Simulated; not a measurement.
# Si2Mo(110) (I4/mmm bulk, slab 7 Å thick) with one adsorbed Si per surface cell: relaxation and tunnelling images, part 3 of 4

Aim: relax Si2Mo(110) (I4/mmm bulk, slab 7 Å thick) with one adsorbed Si per surface cell, then simulate its STM images at several biases, and see how charge moves on adsorption.

DFT PBE, scalar-relativistic, plane waves, PAW.

### Step 6. Slab and adsorbate together, for the difference

input.yaml reads:

```yaml
crystal:
  lattice:
    - [4.5254834, 0.0, 0.0]
    - [-2.2627417, 3.9305, 0.0]
    - [0.0, 0.0, 29.108225202]
  atoms:
    - { symbol: Si, position: [0.167, 0.334, 0.3435455075] }
    - { symbol: Si, position: [0.833, 0.666, 0.3435455075] }
    - { symbol: Mo, position: [0.5, 0.0, 0.3435455075] }
    - { symbol: Si, position: [0.667, 0.334, 0.4212809861] }
    - { symbol: Si, position: [0.333, 0.666, 0.4212809861] }
    - { symbol: Mo, position: [0.0, 0.0, 0.4212809861] }
    - { symbol: Si, position: [0.1666496028, 0.3332992056, 0.4994184634] }
    - { symbol: Si, position: [0.8330625996, 0.6661251991, 0.501166413] }
    - { symbol: Mo, position: [0.4986765708, -0.0026468584, 0.4987592465] }
    - { symbol: Si, position: [0.6492420027, 0.2984840054, 0.5779634033] }
    - { symbol: Si, position: [0.3312864857, 0.6625729713, 0.5816541666] }
    - { symbol: Mo, position: [0.0005246052, 0.0010492103, 0.5752653925] }
    - { symbol: Si, position: [0.8201300872, 0.6402601744, 0.6434811316] }
basis:
  ecutwfc: 420.0
  fft_grid_basis: typed
kpoints:
  mp_grid: { grid: [7, 7, 1] }
hamiltonian:
  xc: pbe
  pseudopotentials: { kind: paw }
scf:
  occupations: { method: gaussian, width: 0.1 }
output:
  forces: true
  eigenvalues: true
  write_density: true
  volumetric_format: npy
  bader: true
efield:
  axis: 3
  dipole_correction: true
  ramp_width: 0.04
checkpoint:
  read: start.run
  write: ck
  compress: false
  write_wavefunctions: false
  write_every: 100000
```

Run with:

```
$ dft run input.yaml --threads 2 --pin off --max-ram 4423MiB --backend cpu --events-out ev --progress --plain --runs-dir out
```

Log:

```text
Warning: checkpoint.read: spin treatment differs: saved collinear, current unpolarized; the saved charge density seeds this run and the saved magnetisation is not carried: this deck is unpolarised; the saved density holds an absolute magnetisation of 1.6e-5 μB; saved orbitals and DFT+U occupations are not carried; the saved PAW projector densities are carried summed over spin
Warning: RAYON_NUM_THREADS=2 ignored (pool sized by the plan → 2); use --threads N
Engine: dft, x86_64-unknown-linux-gnu
Pseudopotentials: kind: paw
Pseudopotential: Si, paw, valence charge 4, recommended cutoff 420 eV (normal), Si.paw
Pseudopotential: Mo, paw, valence charge 14, recommended cutoff 420 eV (normal), Mo.paw
Functional definition: PBE
  parameter kappa = 0.804
  parameter beta = 0.06672455060314922
  exchange = pbe_x(kappa = kappa, mu = beta*pi^2/3)
  correlation = pbe_c(beta = beta)
Crystal: 13 atoms, lattice volume = 517.760 Å³
Basis set: ecut = 420 eV, 10103 PW (Γ), exchange–correlation on 64×64×400 points (8 copies of the dense FFT grid, shifted against one another)
Bands: 59, of which v1, the nominal top of the filled ones, is band 46 counted from 1 (45 counted from 0)
Symmetry: 2 space group operations
Space group: Cm (ITA 8), of the structure as read, at distance tolerance 8.0e-5 Å
k-points: 16 of 49 (time reversal used)
Non-local potential: Si, projectors of the file, l = 0: 2, l = 1: 2, l = 2: 2
Non-local potential: Mo, projectors of the file, l = 0: 3, l = 1: 2, l = 2: 2, l = 3: 1
PAW form: soft (Blöchl's): semilocal exchange-correlation on the pseudo side does not see the compensation charge
PAW one-centre angular grid: Si, 110 points (default); XC on 64 Gauss nodes
PAW one-centre angular grid: Mo, 590 points (default); XC on 64 Gauss nodes
Initial density: read from a saved state, or passed on in memory by an earlier SCF of this step, an earlier step, the calling program or the single point that the run made first
Initial wavefunctions: pseudopotential atomic-orbital guess
Functional: x = pbe(κ = 0.804, μ = 0.2195149727645171), c = pbe(β = 0.06672455060314922)
iter 1 solved again at ethr=7.51e-8 eV; its pass at ethr=3.10e-3 eV (dr2=6.91e-5 eV) is discarded
SCF iter   1: F=—  HF=-25546.758371 eV  |F-HF|=—  |Δ(HF+E_count)|=         —  Δρ=1.37e-6  dr2=7.58e-9  ethr=7.51e-8  p=-0.068 e·Å  D=-2.37e-2 V/Å  ΔV_dip=0.69 eV  dr2_dipole=7.51e-11  V_vac-E_F(+/−)=4.68/3.99 eV  ⟨swp⟩=5.1  Hψ=8879  notcnv=0
efield: sawtooth ramp at fractional position 0.9800 (handed on by an earlier solve), width 0.0400; the density the first Hamiltonian is built on has a dipole p = -0.068 e·Å; the dipole correction subtracts the counter field D = -2.37e-2 V/Å, which shifts the + side's vacuum level by +0.69 eV against the − side's; the planar-averaged density in the ramp window peaks in size at 1.5e-7 e/Å³
eigensolver tolerance schedule: the retry pair's looser diagonalisation over-reported the residual by 9115.90 of it (diagonalisation noise at 0.28 of the residual, at the tolerance the schedule requests for it); recorded, not acted on — ethr = c·dr2/N_el stays at c = 1.0e-1
preconditioner: auto → LDOS  [insulator: Δε(μ)=0.137 eV  Ē_g=6.488 eV  σ=0.100 eV  W_gap=0.67  n_scr=84 (ndim 8)  ℏωp=12.6 eV  f_vac=0.576  D(μ)=3.45/eV (n_scr^D=10)  ε∞_Penn≈4.8  β→1.0]
SCF iter   2: F=-25546.758413 eV  HF=-25546.758413 eV  |F-HF|=1.77e-8  |Δ(HF+E_count)|=   4.22e-5  Δρ=1.87e-6  dr2=2.82e-8  ethr=8.24e-12  p=-0.068 e·Å  D=-2.37e-2 V/Å  ΔV_dip=0.69 eV  dr2_dipole=4.08e-10  V_vac-E_F(+/−)=4.68/3.99 eV  ⟨swp⟩=18.5  Hψ=6105  notcnv=0
SCF 1 converged in 2 iterations: F = -25546.758413 eV  dr2 = 2.82e-8
SCF converged after 2 iterations
Free energy (F): -25546.758413 eV
Harris-Foulkes:  -25546.758413 eV  (|F-HF|=1.77e-8)
Internal energy: -25546.741175 eV  (E = F + TS)
E sigma→0 (E₀):  -25546.749794 eV
Entropy (-TS):   -0.017238 eV (-1.326 meV/atom)
Fermi energy:    2.354555 eV
Dipole field:    D = -0.023666 V/Å  (p = -0.067717 e·Å, saw-weighted, corrected)
Work function:   Φ+ = 4.6780 eV   Φ− = 3.9891 eV
Levels:          The Fermi level and band energies are counted from a zero that moves with the ramp; work functions are not
--- Per-component energies (eV) ---
  E_band       = -1361.976874
  E_kinetic    = 2151.119655
  E_local      = -99633.513086  (includes V_loc(G=0)·N_el)
  E_nonlocal   = 799.254830
  E_hartree    = 48635.568910
  E_xc         = -1240.651840
  E_vxc        = -1350.325241  (∫ρ·V_xc dr)
  E_paw        = -17419.085084  (= ΣΔE_a)
  E_vpaw       = -597.631628  (= ΣTr[D̂ρ^β])
  E_aug_tail   = 0.000189  (compensation charges beyond the density's cutoff)
  E_efield     = 0.000801  (sawtooth field / dipole correction)
  E_vefield    = -2.011828  (∫n·V_field dr)
  E_ewald      = 41160.564449
  E_smearing   = -0.017238  (= −TS)
  E_closure    = -0.000000  (closes the sum)
  Σ components = -25546.758413   (vs F -25546.758413, Δ=0.00e0)
--- Forces (eV/Å), atoms counted from 1 ---
  atom   1  Si     0.00000000    -0.28705604    -0.12328925
  atom   2  Si     0.00000000     0.28410218    -0.17649961
  atom   3  Mo     0.00000000     0.01015508     1.09947670
  atom   4  Si     0.00000000    -0.44638496    -0.30127899
  atom   5  Si     0.00000000     0.39252550    -0.35155384
  atom   6  Mo     0.00000000     0.03977396    -0.12719756
  atom   7  Si     0.00000000    -0.00556781     0.01778701
  atom   8  Si     0.00000000     0.00028161    -0.01274631
  atom   9  Mo     0.00000000     0.01175648    -0.01015097
  atom  10  Si     0.00000000     0.01457098    -0.02559398
  atom  11  Si     0.00000000     0.00386078     0.02320171
  atom  12  Mo     0.00000000     0.00429881     0.00383726
  atom  13  Si     0.00000000    -0.02231036    -0.01600393
  max |Σ_I F_I| component: 1.18e-5 eV/Å
--- Band table (eV; the first three rows and the last of 16) ---
  k-point 0: bands = ["-58.2361", "-58.2143", "-58.1411", "-57.9776", "-32.4893", "-32.4784", "-32.4136", "-32.3857", "-32.3801", "-32.3453", "-32.3309", "-32.2751", "-32.2147", "-32.1970", "-32.1525", "-32.1103", "-10.4654", "-9.5554", "-8.2664", "-6.9658", "-4.7274", "-3.8294", "-3.4620", "-3.0351", "-3.0251", "-2.9562", "-2.6150", "-2.3751", "-2.2795", "-1.8899", "-1.7691", "-1.3226", "-1.0821", "-0.7247", "-0.2926", "-0.2018", "0.1063", "0.1546", "0.4246", "0.7344", "0.8776", "1.4500", "1.6716", "1.8994", "1.9970", "2.7208", "2.7646", "2.9708", "2.9875", "4.0938", "4.3149", "5.4822", "5.4924", "5.5364", "5.7587", "5.7903", "5.9127", "6.0029", "6.1556"]
  k-point 1: bands = ["-58.2360", "-58.2143", "-58.1411", "-57.9775", "-32.4888", "-32.4790", "-32.4137", "-32.3885", "-32.3805", "-32.3469", "-32.3310", "-32.2755", "-32.2167", "-32.1974", "-32.1530", "-32.1118", "-10.2563", "-9.3616", "-8.0950", "-6.8230", "-4.8926", "-4.3188", "-4.0332", "-3.8172", "-3.6889", "-3.2307", "-2.9055", "-1.8791", "-1.8062", "-1.2516", "-0.9570", "-0.7847", "-0.6574", "-0.3359", "-0.2997", "-0.0693", "0.0985", "0.1931", "0.2049", "0.7466", "0.7632", "1.1513", "1.4757", "1.7243", "1.9830", "2.2760", "2.5851", "2.6790", "2.7285", "3.9478", "4.2885", "4.5234", "4.9347", "4.9377", "5.1252", "5.3891", "5.4870", "5.8076", "6.0668"]
  k-point 2: bands = ["-58.2358", "-58.2142", "-58.1410", "-57.9774", "-32.4876", "-32.4803", "-32.4139", "-32.3949", "-32.3816", "-32.3504", "-32.3314", "-32.2764", "-32.2211", "-32.1985", "-32.1539", "-32.1151", "-9.6664", "-8.8195", "-7.6237", "-6.4814", "-5.6692", "-5.3421", "-5.1509", "-4.7599", "-3.5794", "-3.3164", "-2.6018", "-1.9412", "-1.6287", "-0.9574", "-0.7641", "-0.6079", "-0.5093", "-0.1589", "0.1896", "0.3158", "0.3404", "0.4111", "0.4402", "0.5925", "0.7159", "0.9491", "1.2856", "1.3223", "1.8468", "2.0113", "2.4752", "2.5827", "3.1623", "3.3386", "3.8911", "4.0705", "4.1661", "4.4927", "4.5399", "4.7028", "4.7650", "5.8923", "6.1818"]
  k-point 15: bands = ["-58.2305", "-58.2182", "-58.1417", "-57.9777", "-32.5181", "-32.5043", "-32.4130", "-32.3890", "-32.3826", "-32.3517", "-32.3186", "-32.2681", "-32.2192", "-32.1893", "-32.1533", "-32.1111", "-9.0800", "-8.2203", "-7.1148", "-6.9803", "-6.3058", "-5.9236", "-5.3429", "-4.3975", "-3.5853", "-3.1557", "-2.7604", "-2.2616", "-2.0186", "-1.4737", "-1.1490", "-0.8316", "-0.6726", "-0.2537", "-0.0763", "-0.0022", "0.2046", "0.2885", "0.3618", "0.4806", "0.6195", "1.0327", "1.4592", "1.5084", "1.8333", "1.9951", "2.7956", "2.8918", "3.4623", "3.8849", "4.0991", "4.4089", "4.6068", "4.8722", "5.2245", "5.4178", "5.7508", "6.0166", "6.2753"]
--- Bader charges: 13 sites ---
  site symbol  charge [e]  shift [e]
     0     Si     -0.0974     0.0025
     1     Si     -0.0964     0.0024
     2     Mo      0.1599     0.0051
     3     Si     -0.0583     0.0023
     4     Si     -0.0623     0.0023
     5     Mo      0.1460     0.0043
     6     Si     -0.0517     0.0020
     7     Si     -0.0862     0.0019
     8     Mo      0.1647     0.0040
     9     Si     -0.1106     0.0044
    10     Si     -0.0805     0.0016
    11     Mo      0.0656     0.0026
    12     Si      0.1071     0.0033
  estimated error of the sums over rays = 1.0e-3 e
```

It took 49 s on 2 threads of AMD EPYC 9R45 (Zen 5), shared host; peak memory 0.97 GiB.

This gives work function 4.68 eV (top face), 3.99 eV (bottom face); dipole along +c -0.068 e·Å per cell.

### Step 7. The slab alone, at its places under the adsorbate

input.yaml, as its differences from that of step 6:

```diff
@@ -18,3 +18,2 @@
     - { symbol: Mo, position: [0.0005246052, 0.0010492103, 0.5752653925] }
-    - { symbol: Si, position: [0.8201300872, 0.6402601744, 0.6434811316] }
 basis:
@@ -34,3 +33,2 @@
   volumetric_format: npy
-  bader: true
 efield:
@@ -39,7 +37 @@
   ramp_width: 0.04
-checkpoint:
-  read: start.run
-  write: ck
-  compress: false
-  write_wavefunctions: false
-  write_every: 100000
```

Run with:

```
$ dft run input.yaml --threads 2 --pin off --max-ram 4423MiB --backend cpu --events-out ev --progress --plain --runs-dir out
```

Log:

```text
Warning: RAYON_NUM_THREADS=2 ignored (pool sized by the plan → 2); use --threads N
Engine: dft, x86_64-unknown-linux-gnu
Pseudopotentials: kind: paw
Pseudopotential: Si, paw, valence charge 4, recommended cutoff 420 eV (normal), Si.paw
Pseudopotential: Mo, paw, valence charge 14, recommended cutoff 420 eV (normal), Mo.paw
Functional definition: PBE
  parameter kappa = 0.804
  parameter beta = 0.06672455060314922
  exchange = pbe_x(kappa = kappa, mu = beta*pi^2/3)
  correlation = pbe_c(beta = beta)
Crystal: 12 atoms, lattice volume = 517.760 Å³
Basis set: ecut = 420 eV, 10103 PW (Γ), exchange–correlation on 64×64×400 points (8 copies of the dense FFT grid, shifted against one another)
Bands: 56, of which v1, the nominal top of the filled ones, is band 44 counted from 1 (43 counted from 0)
Symmetry: 2 space group operations
Space group: Cm (ITA 8), of the structure as read, at distance tolerance 8.0e-5 Å
k-points: 16 of 49 (time reversal used)
Non-local potential: Si, projectors of the file, l = 0: 2, l = 1: 2, l = 2: 2
Non-local potential: Mo, projectors of the file, l = 0: 3, l = 1: 2, l = 2: 2, l = 3: 1
PAW form: soft (Blöchl's): semilocal exchange-correlation on the pseudo side does not see the compensation charge
PAW one-centre angular grid: Si, 110 points (default); XC on 64 Gauss nodes
PAW one-centre angular grid: Mo, 590 points (default); XC on 64 Gauss nodes
Initial density: superposition of atomic densities (neutral atoms: chi_scale 0, normalization atom), corrected by the library's trained network
Initial wavefunctions: pseudopotential atomic-orbital guess
Functional: x = pbe(κ = 0.804, μ = 0.2195149727645171), c = pbe(β = 0.06672455060314922)
SCF iter   1: F=—  HF=-24911.696409 eV  |F-HF|=—  |Δ(HF+E_count)|=         —  Δρ=5.29e-3  dr2=1.26e0  ethr=1.77e-3  p=-0.008 e·Å  D=-2.80e-3 V/Å  ΔV_dip=0.08 eV  dr2_dipole=9.73e-3  V_vac-E_F(+/−)=4.22/4.14 eV  ⟨swp⟩=10.9  Hψ=5310  notcnv=0
efield: sawtooth ramp at fractional position 0.9426 (placed from the atoms, in the widest stretch of the axis that holds none; the zero of the levels goes with the place), width 0.0400; the density the first Hamiltonian is built on has a dipole p = -0.008 e·Å; the dipole correction subtracts the counter field D = -2.80e-3 V/Å, which shifts the + side's vacuum level by +0.08 eV against the − side's; the planar-averaged density in the ramp window peaks in size at 2.2e-6 e/Å³
preconditioner: auto → LDOS  [metal: Δε(μ)=0.025 eV  Ē_g=6.428 eV  σ=0.100 eV  W_gap=0.14  n_scr=84 (ndim 8)  ℏωp=12.2 eV  f_vac=0.615  D(μ)=4.37/eV (n_scr^D=10)  β→1.0]
SCF iter   2: F=—  HF=-24911.782451 eV  |F-HF|=—  |Δ(HF+E_count)|=   8.60e-2  Δρ=7.81e-3  dr2=3.62e0  ethr=1.43e-3  p=-0.031 e·Å  D=-1.10e-2 V/Å  ΔV_dip=0.32 eV  dr2_dipole=2.61e-2  V_vac-E_F(+/−)=4.18/3.86 eV  ⟨swp⟩=3.7  Hψ=1563  notcnv=0  defer=66  recentre
SCF iter   3: F=—  HF=-24911.589094 eV  |F-HF|=—  |Δ(HF+E_count)|=   1.93e-1  Δρ=2.14e-3  dr2=1.53e-1  ethr=1.43e-3  p=-0.013 e·Å  D=-4.52e-3 V/Å  ΔV_dip=0.13 eV  dr2_dipole=1.10e-3  V_vac-E_F(+/−)=4.26/4.12 eV  ⟨swp⟩=2.9  Hψ=1380  notcnv=0  defer=68
SCF iter   4: F=—  HF=-24911.581253 eV  |F-HF|=—  |Δ(HF+E_count)|=   7.84e-3  Δρ=9.95e-4  dr2=1.52e-2  ethr=1.74e-4  p=-0.014 e·Å  D=-4.93e-3 V/Å  ΔV_dip=0.14 eV  dr2_dipole=3.41e-4  V_vac-E_F(+/−)=4.25/4.11 eV  ⟨swp⟩=1.4  Hψ=1049  notcnv=0  defer=59
SCF iter   5: F=—  HF=-24911.579092 eV  |F-HF|=—  |Δ(HF+E_count)|=   2.16e-3  Δρ=2.25e-4  dr2=2.85e-4  ethr=1.72e-5  p=-0.014 e·Å  D=-4.81e-3 V/Å  ΔV_dip=0.14 eV  dr2_dipole=4.10e-5  V_vac-E_F(+/−)=4.24/4.10 eV  ⟨swp⟩=2.1  Hψ=1260  notcnv=0  defer=59
SCF iter   6: F=—  HF=-24911.579198 eV  |F-HF|=—  |Δ(HF+E_count)|=   1.05e-4  Δρ=8.93e-5  dr2=9.92e-5  ethr=3.24e-7  p=-0.013 e·Å  D=-4.44e-3 V/Å  ΔV_dip=0.13 eV  dr2_dipole=1.50e-6  V_vac-E_F(+/−)=4.23/4.10 eV  ⟨swp⟩=3.5  Hψ=1955  notcnv=0  defer=59
SCF iter   7: F=—  HF=-24911.579317 eV  |F-HF|=—  |Δ(HF+E_count)|=   1.20e-4  Δρ=3.87e-5  dr2=2.50e-5  ethr=1.13e-7  p=-0.012 e·Å  D=-4.28e-3 V/Å  ΔV_dip=0.12 eV  dr2_dipole=1.23e-10  V_vac-E_F(+/−)=4.22/4.10 eV  ⟨swp⟩=2.1  Hψ=1276  notcnv=0  defer=59
SCF iter   8: F=—  HF=-24911.579319 eV  |F-HF|=—  |Δ(HF+E_count)|=   1.44e-6  Δρ=2.70e-5  dr2=8.49e-6  ethr=2.84e-8  p=-0.012 e·Å  D=-4.15e-3 V/Å  ΔV_dip=0.12 eV  dr2_dipole=4.73e-8  V_vac-E_F(+/−)=4.22/4.10 eV  ⟨swp⟩=2.9  Hψ=1701  notcnv=0  defer=59
SCF iter   9: F=—  HF=-24911.579318 eV  |F-HF|=—  |Δ(HF+E_count)|=   7.55e-7  Δρ=9.32e-6  dr2=1.51e-6  ethr=9.64e-9  p=-0.012 e·Å  D=-4.10e-3 V/Å  ΔV_dip=0.12 eV  dr2_dipole=1.06e-11  V_vac-E_F(+/−)=4.22/4.10 eV  ⟨swp⟩=2.2  Hψ=1334  notcnv=0  defer=59
SCF iter  10: F=—  HF=-24911.579318 eV  |F-HF|=—  |Δ(HF+E_count)|=   8.24e-8  Δρ=5.50e-6  dr2=5.63e-7  ethr=1.72e-9  p=-0.012 e·Å  D=-4.08e-3 V/Å  ΔV_dip=0.12 eV  dr2_dipole=6.81e-11  V_vac-E_F(+/−)=4.22/4.10 eV  ⟨swp⟩=2.7  Hψ=1545  notcnv=0  defer=59
SCF iter  11: F=-24911.579318 eV  HF=-24911.579318 eV  |F-HF|=1.91e-8  |Δ(HF+E_count)|=   5.68e-8  Δρ=1.89e-6  dr2=3.56e-8  ethr=1.14e-10  p=-0.012 e·Å  D=-4.06e-3 V/Å  ΔV_dip=0.12 eV  dr2_dipole=6.10e-10  V_vac-E_F(+/−)=4.22/4.10 eV  ⟨swp⟩=18.1  Hψ=5166  notcnv=0
SCF 1 converged in 11 iterations: F = -24911.579318 eV  dr2 = 3.56e-8
SCF converged after 11 iterations
Free energy (F): -24911.579318 eV
Harris-Foulkes:  -24911.579318 eV  (|F-HF|=1.91e-8)
Internal energy: -24911.553820 eV  (E = F + TS)
E sigma→0 (E₀):  -24911.566569 eV
Entropy (-TS):   -0.025498 eV (-2.125 meV/atom)
Fermi energy:    2.081976 eV
Dipole field:    D = -0.004038 V/Å  (p = -0.011553 e·Å, saw-weighted, corrected)
Work function:   Φ+ = 4.2155 eV   Φ− = 4.0980 eV
Levels:          The Fermi level and band energies are counted from a zero that moves with the ramp; work functions are not
--- Per-component energies (eV) ---
  E_band       = -1371.237190
  E_kinetic    = 2109.563312
  E_local      = -96632.496843  (includes V_loc(G=0)·N_el)
  E_nonlocal   = 772.520048
  E_hartree    = 47138.650365
  E_xc         = -1184.266627
  E_vxc        = -1302.177131  (∫ρ·V_xc dr)
  E_paw        = -16907.026087  (= ΣΔE_a)
  E_vpaw       = -595.916254  (= ΣTr[D̂ρ^β])
  E_aug_tail   = 0.000179  (compensation charges beyond the density's cutoff)
  E_efield     = 0.000023  (sawtooth field / dipole correction)
  E_vefield    = -0.024099  (∫n·V_field dr)
  E_ewald      = 39791.501810
  E_smearing   = -0.025498  (= −TS)
  E_closure    = 0.000000  (closes the sum)
  Σ components = -24911.579318   (vs F -24911.579318, Δ=0.00e0)
--- Forces (eV/Å), atoms counted from 1 ---
  atom   1  Si     0.00000000    -0.32761913    -0.13792879
  atom   2  Si     0.00000000     0.32453413    -0.16202076
  atom   3  Mo     0.00000000    -0.01234620     1.09157577
  atom   4  Si     0.00000000    -0.40189759    -0.26574601
  atom   5  Si     0.00000000     0.38959556    -0.37214017
  atom   6  Mo     0.00000000    -0.04400004    -0.04168149
  atom   7  Si     0.00000000    -0.27881961     0.49063801
  atom   8  Si     0.00000000     0.18616725     0.06831016
  atom   9  Mo     0.00000000     0.02810738    -0.02615922
  atom  10  Si     0.00000000     0.57628871     0.04292307
  atom  11  Si     0.00000000     0.13397085    -0.53394642
  atom  12  Mo     0.00000000    -0.57399420    -0.15380451
  max |Σ_I F_I| component: 1.96e-5 eV/Å
--- Band table (eV; the first three rows and the last of 16) ---
  k-point 0: bands = ["-58.4670", "-58.4278", "-58.3630", "-58.2346", "-32.7106", "-32.7085", "-32.6246", "-32.6077", "-32.6068", "-32.5562", "-32.5484", "-32.5062", "-32.4540", "-32.4432", "-32.3982", "-32.3148", "-10.6355", "-9.5728", "-8.1617", "-7.0159", "-4.0245", "-3.6488", "-3.2273", "-3.2040", "-3.1323", "-2.8142", "-2.6491", "-2.5276", "-2.0017", "-1.9070", "-1.7927", "-1.1912", "-0.7950", "-0.5004", "-0.4375", "-0.0504", "-0.0373", "0.2531", "0.3673", "0.6980", "1.1782", "2.2411", "2.4043", "2.4239", "2.6022", "2.7595", "2.7762", "2.8826", "5.2417", "5.2676", "5.3490", "5.3885", "5.6123", "5.6798", "5.6902", "5.9262"]
  k-point 1: bands = ["-58.4669", "-58.4277", "-58.3630", "-58.2346", "-32.7112", "-32.7080", "-32.6248", "-32.6102", "-32.6073", "-32.5577", "-32.5488", "-32.5066", "-32.4540", "-32.4452", "-32.3986", "-32.3167", "-10.4274", "-9.3792", "-7.9828", "-6.8801", "-4.5104", "-4.2578", "-4.0501", "-3.8846", "-3.6337", "-3.0148", "-2.3409", "-1.8248", "-1.5955", "-1.2587", "-0.9465", "-0.6843", "-0.4920", "-0.4664", "-0.2052", "-0.0806", "0.0058", "0.0628", "0.3494", "0.5551", "1.3577", "1.9517", "2.1268", "2.1512", "2.2669", "2.4488", "2.4569", "2.6310", "3.9319", "4.7128", "4.7387", "4.8952", "5.1047", "5.4906", "5.5490", "5.8916"]
  k-point 2: bands = ["-58.4668", "-58.4276", "-58.3629", "-58.2345", "-32.7125", "-32.7069", "-32.6257", "-32.6155", "-32.6083", "-32.5611", "-32.5494", "-32.5075", "-32.4541", "-32.4496", "-32.3995", "-32.3210", "-9.8410", "-8.8367", "-7.4847", "-6.5896", "-5.8330", "-5.3250", "-5.0354", "-4.4208", "-3.5143", "-2.7203", "-2.6646", "-1.6695", "-1.2449", "-0.8852", "-0.5686", "-0.4360", "-0.3617", "0.0093", "0.1245", "0.1412", "0.2317", "0.2795", "0.3518", "0.5671", "1.1762", "1.5535", "1.5902", "1.7189", "1.7870", "2.5630", "2.9057", "3.0553", "3.1879", "3.6781", "3.8696", "4.2858", "4.3781", "4.6274", "5.7888", "5.9745"]
  k-point 15: bands = ["-58.4639", "-58.4292", "-58.3636", "-58.2349", "-32.7434", "-32.7303", "-32.6257", "-32.6133", "-32.6077", "-32.5605", "-32.5397", "-32.4991", "-32.4477", "-32.4415", "-32.3963", "-32.3188", "-9.2482", "-8.2159", "-7.2554", "-6.8820", "-6.3822", "-6.0333", "-5.1180", "-3.8072", "-3.3188", "-3.2300", "-2.4380", "-2.2565", "-1.6390", "-1.3587", "-1.0243", "-0.8522", "-0.3551", "-0.2552", "-0.1401", "0.0729", "0.0990", "0.1654", "0.3734", "0.4331", "1.0881", "1.3106", "1.6036", "1.6420", "2.5116", "2.5995", "3.6255", "3.7918", "3.9789", "4.2842", "4.5441", "4.7751", "4.9826", "5.4566", "5.7437", "5.8639"]
```

Run time: 9 s. Hardware: 2 threads of AMD EPYC 9R45 (Zen 5), shared host; peak memory 0.98 GiB.

Read from this run: work function 4.22 eV (top face), 4.10 eV (bottom face); dipole along +c -0.012 e·Å per cell.

[end of part 3 of 4]
